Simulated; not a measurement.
Crystal: Y3Sn.

```
CELL_PARAMETERS angstrom
0.00000 3.84606 3.84606
3.84606 0.00000 3.84606
3.84606 3.84606 0.00000
ATOMIC_POSITIONS crystal
Sn 0.50000 0.50000 0.50000
Y 0.75000 0.75000 0.75000
Y 0.25000 0.25000 0.25000
Y 0.00000 0.00000 0.00000
```

The cell comes from a database or a generator and needn't be the stable form of this composition.

```yaml
Program: an electronic-structure code
Task: single point
Functional: PBE
Potentials_or_basis: built-in PAW
Cutoff: "420 eV (not typed: the program's choice for these potentials)"
k_mesh: 6 × 6 × 6
Occupations: fermi-dirac, width 0.05 eV
Spin: no spin polarisation
```

On this cell: pressure -0.3 GPa; largest force zero by symmetry; band gap on the k mesh none (metal or under the smearing width).

The same run follows on a disturbed copy (atoms moved at random, drawn with an rms of 0.05 Å):

```
Sn Y
1.0
     0.00000    3.84606    3.84606
     3.84606    0.00000    3.84606
     3.84606    3.84606    0.00000
Sn Y
1 3
Direct
  0.49970 0.48848 0.51029
  0.74433 0.75268 0.75791
  0.25298 0.25161 0.23841
  0.99790 0.00420 0.98543
```

Q: What changes?

A: The energy (extrapolated to zero smearing) moves by +5.6 meV/atom; pressure -0.2 GPa; largest force 0.270 eV/Å; band gap on the k mesh none (metal or under the smearing width).

Forces in eV/Å, atoms in the order of the input:
```
Sn   0.008 -0.193  0.189
Y   -0.209 -0.045 -0.041
Y    0.088  0.095 -0.137
Y    0.113  0.142 -0.012
```

Stress tensor (GPa, compression positive):
```
-0.22  0.01  0.03
 0.01 -0.24  0.05
 0.03  0.05 -0.20
```

Run times: of two timed runs behind this (PBE single point; inputs of 4 atoms), the shorter needed 2.8 s of wall time and the longer 15 s, on 2 threads of Arm Neoverse V1. Launch command: `dft run input.yaml --threads 2 --pin off --max-ram 5120MiB --backend cpu --events-out ev --progress --plain --runs-dir out`. The hosts were shared, so the times are rough. The program was a development build.
